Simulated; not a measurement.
**ZrHO (doublet): PBE, r2SCAN, PBE0, B3LYP, wB97M-V, B2PLYP, RPA-PBE over vertical spin and charge gaps, def2-TZVPP**

Aim: run ZrHO (doublet) with these functionals over vertical spin and charge gaps, and hold them against the top wave-function level at the same points.

Program: an electronic-structure code, Gaussian basis. Level of theory: def2-TZVPP, all electrons in the functionals, frozen cores in the correlation of double hybrids and RPA. These are calculated values, not measurements.

The runs, in order: PBE, r2SCAN, PBE0, B3LYP, wB97M-V, B2PLYP, RPA-PBE, at charge 0, doublet; charge 0, quartet; charge 1, singlet; charge 1, triplet.

9 further runs of the same task are left out: 4 for a known fault of the program, 5 set aside as unsound or not needed.

## (1) The system

The geometry is a PBE0/def2-TZVP stationary point (not a proven minimum). No spin-orbit coupling is included. Elements past krypton take def2 core potentials.

3 atoms, charge 0, spin multiplicity 2.

Atoms are counted from 1 here; the program's logs count them from 0.

Bond lengths: Zr1–O2 1.861 Å, O2–H3 0.954 Å. Angles: Zr1–O2–H3 180.0°.

No dispersion term is added; wB97M-V holds VV10 nonlocal correlation. B3LYP takes the VWN-RPA correlation.

The geometry shown and the zero of energy belong to the point charge 0, doublet. The yardstick, UCCSD(T), and other wave-function levels (R restricted, U unrestricted, valence and pair active spaces) come from earlier runs.

## (2) PBE, charge 0, doublet

Input file in.yaml:

```yaml
crystal:
  periodic: [false, false, false]
  atoms:
    - {symbol: Zr, position_ang: [0.000000, 0.000000, 1.558570]}
    - {symbol: O, position_ang: [0.000000, 0.000000, -0.302235]}
    - {symbol: H, position_ang: [0.000000, 0.000000, -1.256335]}
basis:
  gaussian: {orbitals: def2-TZVPP}
magnetization: {spin_polarized: true, initial_magnetization: 1}
hamiltonian: {xc: {name: PBE}}
output: {orbitals: {seedname: orbitals}}
```

Started as:

```console
dft run in.yaml --threads 2 --pin off --events-out ev --progress --plain --max-ram 16896MiB --backend cuda --devices 0, --max-vram 18GiB
```

The program printed (excerpt; [...] marks lines left out):

```text
Functional definition: PBE
  name "PBE"
  cite "Perdew, Burke & Ernzerhof, Phys. Rev. Lett. 77, 3865 (1996) doi:10.1103/PhysRevLett.77.3865"
  parent pbe
[...]
522 factors; their error is unknown
[...]
mean field -3341.32086553 eV, -122.7912769795 hartree, gradient 4.7e-6 eV, S^2 1.117869; 18 other end points of the search recorded, 0 dependent functions left out
reference -3341.32090205 eV, -122.7912783216 hartree; 11, 10 occupied and 90, 91 virtual orbitals, 522 factors
Total energy: -3341.32090205 eV, -122.7912783216 hartree
```

Wall time 10 s (1 × H100 (card shared with other runs) with 2 threads of AMD EPYC 7R13, shared host); peak host memory 0.83 GiB.

From the report: ⟨S²⟩ of the determinant 1.118 (pure doublet: 0.75).

## (3) PBE, charge 0, quartet

in.yaml: that of step 2 with these lines changed.

```diff
@@ -8,3 +8,3 @@
   gaussian: {orbitals: def2-TZVPP}
-magnetization: {spin_polarized: true, initial_magnetization: 1}
+magnetization: {spin_polarized: true, initial_magnetization: 3}
 hamiltonian: {xc: {name: PBE}}
```

Same command.

The program printed (excerpt; [...] marks lines left out):

```text
Functional definition: PBE
  name "PBE"
  cite "Perdew, Burke & Ernzerhof, Phys. Rev. Lett. 77, 3865 (1996) doi:10.1103/PhysRevLett.77.3865"
  parent pbe
[...]
522 factors; their error is unknown
[...]
mean field -3341.15192334 eV, -122.7850684685 hartree, gradient 9.1e-6 eV, S^2 3.754731; 15 other end points of the search recorded, 0 dependent functions left out
reference -3341.15196614 eV, -122.7850700415 hartree; 12, 9 occupied and 89, 92 virtual orbitals, 522 factors
Total energy: -3341.15196614 eV, -122.7850700415 hartree
```

Wall time 8.5 s (1 × H100 (card shared with other runs) with 2 threads of AMD EPYC 7R13, shared host); peak host memory 0.82 GiB.

From the report: ⟨S²⟩ of the determinant 3.755 (pure quartet: 3.75).

From charge 0, doublet: +3.9 kcal/mol.

## (4) PBE, charge 1, singlet

in.yaml: that of step 3 with these lines changed.

```diff
@@ -8,3 +8,4 @@
   gaussian: {orbitals: def2-TZVPP}
-magnetization: {spin_polarized: true, initial_magnetization: 3}
+total_charge: 1
+magnetization: {spin_polarized: true, initial_magnetization: 0}
 hamiltonian: {xc: {name: PBE}}
```

Started as:

```console
dft run in.yaml --threads 1 --pin off --events-out ev --progress --plain --max-ram 2816MiB --backend cpu
```

The program printed (excerpt; [...] marks lines left out):

```text
Functional definition: PBE
  name "PBE"
  cite "Perdew, Burke & Ernzerhof, Phys. Rev. Lett. 77, 3865 (1996) doi:10.1103/PhysRevLett.77.3865"
  parent pbe
[...]
522 factors; their error is unknown
[...]
mean field -3335.04362438 eV, -122.5605926223 hartree, gradient 1.4e-5 eV, S^2 0.996149; 15 other end points of the search recorded, 0 dependent functions left out
reference -3335.04366190 eV, -122.5605940009 hartree; 10, 10 occupied and 91, 91 virtual orbitals, 522 factors
Total energy: -3335.04366190 eV, -122.5605940009 hartree
```

Run time: 26 s. Hardware: 1 thread of AMD EPYC 7R13, shared host; peak memory 0.29 GiB.

From the report: ⟨S²⟩ of the determinant 0.996 (pure singlet: 0.00). The determinant is far from a pure spin state, so its energy mixes those of several spin states (harmless only where they are near-degenerate, as at dissociation).

From charge 0, doublet: +144.8 kcal/mol.

## (5) PBE, charge 1, triplet

in.yaml: that of step 4 with these lines changed.

```diff
@@ -9,3 +9,3 @@
 total_charge: 1
-magnetization: {spin_polarized: true, initial_magnetization: 0}
+magnetization: {spin_polarized: true, initial_magnetization: 2}
 hamiltonian: {xc: {name: PBE}}
```

Started as:

```console
dft run in.yaml --threads 2 --pin off --events-out ev --progress --plain --max-ram 16896MiB --backend cuda --devices 0, --max-vram 18GiB
```

The program printed (excerpt; [...] marks lines left out):

```text
Functional definition: PBE
  name "PBE"
  cite "Perdew, Burke & Ernzerhof, Phys. Rev. Lett. 77, 3865 (1996) doi:10.1103/PhysRevLett.77.3865"
  parent pbe
[...]
522 factors; their error is unknown
[...]
mean field -3335.22699778 eV, -122.5673314703 hartree, gradient 6.6e-6 eV, S^2 2.004473; 11 other end points of the search recorded, 0 dependent functions left out
reference -3335.22703940 eV, -122.5673329999 hartree; 11, 9 occupied and 90, 92 virtual orbitals, 522 factors
Total energy: -3335.22703940 eV, -122.5673329999 hartree
```

It took 4.9 s on 1 × H100 (card shared with other runs) with 2 threads of AMD EPYC 7R13, shared host; peak host memory 0.82 GiB.

From the report: ⟨S²⟩ of the determinant 2.004 (pure triplet: 2.00).

From charge 0, doublet: +140.5 kcal/mol.

## (6) r2SCAN, charge 0, doublet

Input file in.yaml:

```yaml
crystal:
  periodic: [false, false, false]
  atoms:
    - {symbol: Zr, position_ang: [0.000000, 0.000000, 1.558570]}
    - {symbol: O, position_ang: [0.000000, 0.000000, -0.302235]}
    - {symbol: H, position_ang: [0.000000, 0.000000, -1.256335]}
basis:
  gaussian: {orbitals: def2-TZVPP}
magnetization: {spin_polarized: true, initial_magnetization: 1}
hamiltonian: {xc: {name: r2SCAN}}
output: {forces: true}
```

Same command.

The program printed:

```text
Functional definition: r2SCAN
  name "r2SCAN"
  cite "Furness, Kaplan, Ning, Perdew & Sun, J. Phys. Chem. Lett. 11, 8208 (2020) doi:10.1021/acs.jpclett.0c02405"
  cite "Furness, Kaplan, Ning, Perdew & Sun, J. Phys. Chem. Lett. 11, 9248 (2020) doi:10.1021/acs.jpclett.0c03077"
  parent r2scan
  parameter k0 = 0.174
  parameter k1 = 0.065
  parameter a1 = 4.9479
  exchange = r2scan_x(k0 = k0, k1 = k1, a1 = a1)
  correlation = r2scan_c
522 factors; their error is unknown
mean field evaluation 1: about -3335.1603 eV, gradient 4.6e1 eV
mean field evaluation 2: about -3220.2001 eV, gradient 1.5e2 eV
mean field evaluation 4: about -3341.9271 eV, gradient 1.0e1 eV
mean field evaluation 8: about -3342.6094 eV, gradient 2.3e-1 eV
mean field evaluation 16: about -3342.6116 eV, gradient 4.7e-4 eV
mean field evaluation 32: about -3342.7373 eV, gradient 2.2e-5 eV
mean field evaluation 64: about -3342.6925 eV, gradient 1.7e0 eV
mean field evaluation 96: about -3342.1529 eV, gradient 3.6e-2 eV
mean field evaluation 128: about -3341.6593 eV, gradient 4.6e-2 eV
mean field evaluation 160: about -3341.6598 eV, gradient 4.4e-1 eV
mean field evaluation 192: about -3342.4697 eV, gradient 2.6e0 eV
mean field -3342.73728165 eV, -122.8433293121 hartree, gradient 9.3e-6 eV, S^2 1.344860; 21 other end points of the search recorded, 0 dependent functions left out
the calculation of the forces begins
reference -3342.73730891 eV, -122.8433303137 hartree; 11, 10 occupied and 90, 91 virtual orbitals, 522 factors
Total energy: -3342.73730891 eV, -122.8433303137 hartree
Atom 0 at     0.000000     0.000000     1.558570 Å, force    -0.000000     0.000000     0.259821 eV/Å
Atom 1 at     0.000000     0.000000    -0.302235 Å, force     0.000000    -0.000000    -0.235526 eV/Å
Atom 2 at     0.000000     0.000000    -1.256335 Å, force     0.000000     0.000000    -0.024295 eV/Å
Dipole moment:     0.000000     0.000000    -0.110810 e Å
```

Wall time 17 s (1 × H100 (card shared with other runs) with 2 threads of AMD EPYC 7R13, shared host); peak host memory 0.86 GiB.

From the report: ⟨S²⟩ of the determinant 1.345 (pure doublet: 0.75). The determinant is far from a pure spin state, so its energy mixes those of several spin states (harmless only where they are near-degenerate, as at dissociation).

## (7) r2SCAN, charge 0, quartet

in.yaml: that of step 6 with these lines changed.

```diff
@@ -8,3 +8,3 @@
   gaussian: {orbitals: def2-TZVPP}
-magnetization: {spin_polarized: true, initial_magnetization: 1}
+magnetization: {spin_polarized: true, initial_magnetization: 3}
 hamiltonian: {xc: {name: r2SCAN}}
```

Launched as before.

The program printed:

```text
Functional definition: r2SCAN
  name "r2SCAN"
  cite "Furness, Kaplan, Ning, Perdew & Sun, J. Phys. Chem. Lett. 11, 8208 (2020) doi:10.1021/acs.jpclett.0c02405"
  cite "Furness, Kaplan, Ning, Perdew & Sun, J. Phys. Chem. Lett. 11, 9248 (2020) doi:10.1021/acs.jpclett.0c03077"
  parent r2scan
  parameter k0 = 0.174
  parameter k1 = 0.065
  parameter a1 = 4.9479
  exchange = r2scan_x(k0 = k0, k1 = k1, a1 = a1)
  correlation = r2scan_c
522 factors; their error is unknown
mean field evaluation 1: about -3335.2264 eV, gradient 4.6e1 eV
mean field evaluation 2: about -3242.5616 eV, gradient 1.3e2 eV
mean field evaluation 4: about -3341.9833 eV, gradient 1.0e1 eV
mean field evaluation 8: about -3342.6092 eV, gradient 1.5e-1 eV
mean field evaluation 16: about -3342.6079 eV, gradient 1.3e-4 eV
mean field evaluation 32: about -3342.6450 eV, gradient 1.6e-4 eV
mean field evaluation 64: about -3342.3078 eV, gradient 5.3e-4 eV
mean field evaluation 96: about -3342.2929 eV, gradient 3.7e-1 eV
mean field evaluation 128: about -3342.5244 eV, gradient 1.2e0 eV
mean field -3342.64495955 eV, -122.8399365375 hartree, gradient 2.3e-5 eV, S^2 3.755941; 16 other end points of the search recorded, 0 dependent functions left out
the calculation of the forces begins
reference -3342.64498555 eV, -122.8399374930 hartree; 12, 9 occupied and 89, 92 virtual orbitals, 522 factors
Total energy: -3342.64498555 eV, -122.8399374930 hartree
Atom 0 at     0.000000     0.000000     1.558570 Å, force     0.000002    -0.000002     1.196793 eV/Å
Atom 1 at     0.000000     0.000000    -0.302235 Å, force    -0.000006     0.000006    -1.232223 eV/Å
Atom 2 at     0.000000     0.000000    -1.256335 Å, force     0.000004    -0.000004     0.035429 eV/Å
Dipole moment:     0.000150     0.000103     0.087399 e Å
```

Wall time 16 s (1 × H100 (card shared with other runs) with 2 threads of AMD EPYC 7R13, shared host); peak host memory 0.86 GiB.

From the report: ⟨S²⟩ of the determinant 3.756 (pure quartet: 3.75).

From charge 0, doublet: +2.1 kcal/mol.

## (8) r2SCAN, charge 1, singlet

in.yaml: that of step 7 with these lines changed.

```diff
@@ -8,4 +8,4 @@
   gaussian: {orbitals: def2-TZVPP}
-magnetization: {spin_polarized: true, initial_magnetization: 3}
+total_charge: 1
+magnetization: {spin_polarized: true, initial_magnetization: 0}
 hamiltonian: {xc: {name: r2SCAN}}
-output: {forces: true}
```

Started as:

```console
dft run in.yaml --threads 1 --pin off --events-out ev --progress --plain --max-ram 2816MiB --backend cpu
```

The program printed (excerpt; [...] marks lines left out):

```text
Functional definition: r2SCAN
  name "r2SCAN"
  cite "Furness, Kaplan, Ning, Perdew & Sun, J. Phys. Chem. Lett. 11, 8208 (2020) doi:10.1021/acs.jpclett.0c02405"
  cite "Furness, Kaplan, Ning, Perdew & Sun, J. Phys. Chem. Lett. 11, 9248 (2020) doi:10.1021/acs.jpclett.0c03077"
  parent r2scan
[...]
522 factors; their error is unknown
[...]
mean field -3336.53789083 eV, -122.6155059015 hartree, gradient 2.3e-5 eV, S^2 1.001892; 12 other end points of the search recorded, 0 dependent functions left out
reference -3336.53790368 eV, -122.6155063737 hartree; 10, 10 occupied and 91, 91 virtual orbitals, 522 factors
Total energy: -3336.53790368 eV, -122.6155063737 hartree
```

Wall time 36 s (1 thread of AMD EPYC 7R13, shared host); peak memory 0.3 GiB.

From the report: ⟨S²⟩ of the determinant 1.002 (pure singlet: 0.00). The determinant is far from a pure spin state, so its energy mixes those of several spin states (harmless only where they are near-degenerate, as at dissociation).

From charge 0, doublet: +143.0 kcal/mol.

## (9) r2SCAN, charge 1, triplet

in.yaml: that of step 8 with these lines changed.

```diff
@@ -9,3 +9,4 @@
 total_charge: 1
-magnetization: {spin_polarized: true, initial_magnetization: 0}
+magnetization: {spin_polarized: true, initial_magnetization: 2}
 hamiltonian: {xc: {name: r2SCAN}}
+output: {forces: true}
```

Started as:

```console
dft run in.yaml --threads 2 --pin off --events-out ev --progress --plain --max-ram 16896MiB --backend cuda --devices 0, --max-vram 18GiB
```

The program printed:

```text
Functional definition: r2SCAN
  name "r2SCAN"
  cite "Furness, Kaplan, Ning, Perdew & Sun, J. Phys. Chem. Lett. 11, 8208 (2020) doi:10.1021/acs.jpclett.0c02405"
  cite "Furness, Kaplan, Ning, Perdew & Sun, J. Phys. Chem. Lett. 11, 9248 (2020) doi:10.1021/acs.jpclett.0c03077"
  parent r2scan
  parameter k0 = 0.174
  parameter k1 = 0.065
  parameter a1 = 4.9479
  exchange = r2scan_x(k0 = k0, k1 = k1, a1 = a1)
  correlation = r2scan_c
522 factors; their error is unknown
mean field evaluation 1: about -3308.1452 eV, gradient 8.8e1 eV
mean field evaluation 2: about -3036.5688 eV, gradient 1.6e2 eV
mean field evaluation 4: about -3334.0440 eV, gradient 2.0e1 eV
mean field evaluation 8: about -3336.7536 eV, gradient 1.0e0 eV
mean field evaluation 16: about -3336.7587 eV, gradient 2.8e-4 eV
mean field evaluation 32: about -3336.7587 eV, gradient 8.5e-7 eV
mean field evaluation 64: about -3336.7587 eV, gradient 3.6e-3 eV
mean field evaluation 96: about -3335.9618 eV, gradient 1.9e-1 eV
mean field evaluation 128: about -3335.7596 eV, gradient 8.1e-1 eV
mean field evaluation 160: about -3336.7015 eV, gradient 7.5e-1 eV
mean field evaluation 192: about -3336.7588 eV, gradient 4.3e-6 eV
mean field -3336.75875579 eV, -122.6236225389 hartree, gradient 4.3e-6 eV, S^2 2.006918; 15 other end points of the search recorded, 0 dependent functions left out
the calculation of the forces begins
reference -3336.75877007 eV, -122.6236230636 hartree; 11, 9 occupied and 90, 92 virtual orbitals, 522 factors
Total energy: -3336.75877007 eV, -122.6236230636 hartree
Atom 0 at     0.000000     0.000000     1.558570 Å, force    -0.000000     0.000000    -1.175040 eV/Å
Atom 1 at     0.000000     0.000000    -0.302235 Å, force     0.000000    -0.000000     1.668481 eV/Å
Atom 2 at     0.000000     0.000000    -1.256335 Å, force     0.000000     0.000000    -0.493441 eV/Å
Dipole moment:    -0.000000     0.000000     0.424382 e Å
```

It took 13 s on 1 × H100 (card shared with other runs) with 2 threads of AMD EPYC 7R13, shared host; peak host memory 0.85 GiB.

From the report: ⟨S²⟩ of the determinant 2.007 (pure triplet: 2.00).

From charge 0, doublet: +137.9 kcal/mol.

## (10) PBE0, charge 0, doublet

in.yaml: that of step 9 with these lines changed.

```diff
@@ -8,5 +8,4 @@
   gaussian: {orbitals: def2-TZVPP}
-total_charge: 1
-magnetization: {spin_polarized: true, initial_magnetization: 2}
-hamiltonian: {xc: {name: r2SCAN}}
-output: {forces: true}
+magnetization: {spin_polarized: true, initial_magnetization: 1}
+hamiltonian: {xc: {name: PBE0}}
+output: {forces: true, orbitals: {seedname: orbitals}}
```

The command is unchanged.

The program printed (excerpt; [...] marks lines left out):

```text
Functional definition: PBE0
  name "PBE0"
  cite "Adamo & Barone, J. Chem. Phys. 110, 6158 (1999) doi:10.1063/1.478522"
  cite "Perdew, Burke & Ernzerhof, Phys. Rev. Lett. 77, 3865 (1996) doi:10.1103/PhysRevLett.77.3865"
  parent pbe
[...]
600 factors; their error is unknown
[...]
mean field -3340.59472526 eV, -122.7645918168 hartree, gradient 4.9e-7 eV, S^2 1.080216; 7 other end points of the search recorded, 0 dependent functions left out
[...]
reference -3340.59475260 eV, -122.7645928216 hartree; 11, 10 occupied and 90, 91 virtual orbitals, 600 factors
Total energy: -3340.59475260 eV, -122.7645928216 hartree
Atom 0 at     0.000000     0.000000     1.558570 Å, force    -0.000000     0.000000    -0.109365 eV/Å
Atom 1 at     0.000000     0.000000    -0.302235 Å, force     0.000000    -0.000000     0.015864 eV/Å
Atom 2 at     0.000000     0.000000    -1.256335 Å, force    -0.000000     0.000000     0.093501 eV/Å
Dipole moment:    -0.000000     0.000000    -0.189621 e Å
```

Run time: 4 s. Hardware: 1 × H100 (card shared with other runs) with 2 threads of AMD EPYC 7R13, shared host; peak host memory 0.83 GiB.

From the report: ⟨S²⟩ of the determinant 1.080 (pure doublet: 0.75).

## (11) PBE0, charge 0, quartet

in.yaml: that of step 10 with these lines changed.

```diff
@@ -8,3 +8,3 @@
   gaussian: {orbitals: def2-TZVPP}
-magnetization: {spin_polarized: true, initial_magnetization: 1}
+magnetization: {spin_polarized: true, initial_magnetization: 3}
 hamiltonian: {xc: {name: PBE0}}
```

Same command.

The program printed (excerpt; [...] marks lines left out):

```text
Functional definition: PBE0
  name "PBE0"
  cite "Adamo & Barone, J. Chem. Phys. 110, 6158 (1999) doi:10.1063/1.478522"
  cite "Perdew, Burke & Ernzerhof, Phys. Rev. Lett. 77, 3865 (1996) doi:10.1103/PhysRevLett.77.3865"
  parent pbe
[...]
600 factors; their error is unknown
[...]
mean field -3340.48502023 eV, -122.7605602314 hartree, gradient 8.4e-7 eV, S^2 3.754376; 7 other end points of the search recorded, 0 dependent functions left out
[...]
reference -3340.48505345 eV, -122.7605614523 hartree; 12, 9 occupied and 89, 92 virtual orbitals, 600 factors
Total energy: -3340.48505345 eV, -122.7605614523 hartree
Atom 0 at     0.000000     0.000000     1.558570 Å, force     0.000000     0.000000     0.904844 eV/Å
Atom 1 at     0.000000     0.000000    -0.302235 Å, force    -0.000000    -0.000000    -1.067192 eV/Å
Atom 2 at     0.000000     0.000000    -1.256335 Å, force     0.000000     0.000000     0.162348 eV/Å
Dipole moment:     0.000000     0.000000     0.086730 e Å
```

It took 11 s on 1 × H100 (card shared with other runs) with 2 threads of AMD EPYC 7R13, shared host; peak host memory 0.83 GiB.

From the report: ⟨S²⟩ of the determinant 3.754 (pure quartet: 3.75).

From charge 0, doublet: +2.5 kcal/mol.

## (12) PBE0, charge 1, singlet

in.yaml: that of step 11 with these lines changed.

```diff
@@ -8,4 +8,5 @@
   gaussian: {orbitals: def2-TZVPP}
-magnetization: {spin_polarized: true, initial_magnetization: 3}
+total_charge: 1
+magnetization: {spin_polarized: true, initial_magnetization: 0}
 hamiltonian: {xc: {name: PBE0}}
-output: {forces: true, orbitals: {seedname: orbitals}}
+output: {orbitals: {seedname: orbitals}}
```

Started as:

```console
dft run in.yaml --threads 1 --pin off --events-out ev --progress --plain --max-ram 2816MiB --backend cpu
```

The program printed (excerpt; [...] marks lines left out):

```text
Functional definition: PBE0
  name "PBE0"
  cite "Adamo & Barone, J. Chem. Phys. 110, 6158 (1999) doi:10.1063/1.478522"
  cite "Perdew, Burke & Ernzerhof, Phys. Rev. Lett. 77, 3865 (1996) doi:10.1103/PhysRevLett.77.3865"
  parent pbe
[...]
600 factors; their error is unknown
[...]
mean field -3334.33964161 eV, -122.5347217324 hartree, gradient 2.7e-5 eV, S^2 1.001844; 12 other end points of the search recorded, 0 dependent functions left out
reference -3334.33966845 eV, -122.5347227188 hartree; 10, 10 occupied and 91, 91 virtual orbitals, 600 factors
Total energy: -3334.33966845 eV, -122.5347227188 hartree
```

Run time: 17 s. Hardware: 1 thread of AMD EPYC 7R13, shared host; peak memory 0.26 GiB.

From the report: ⟨S²⟩ of the determinant 1.002 (pure singlet: 0.00). The determinant is far from a pure spin state, so its energy mixes those of several spin states (harmless only where they are near-degenerate, as at dissociation).

From charge 0, doublet: +144.2 kcal/mol.

(Continued in part 2 of 3.)
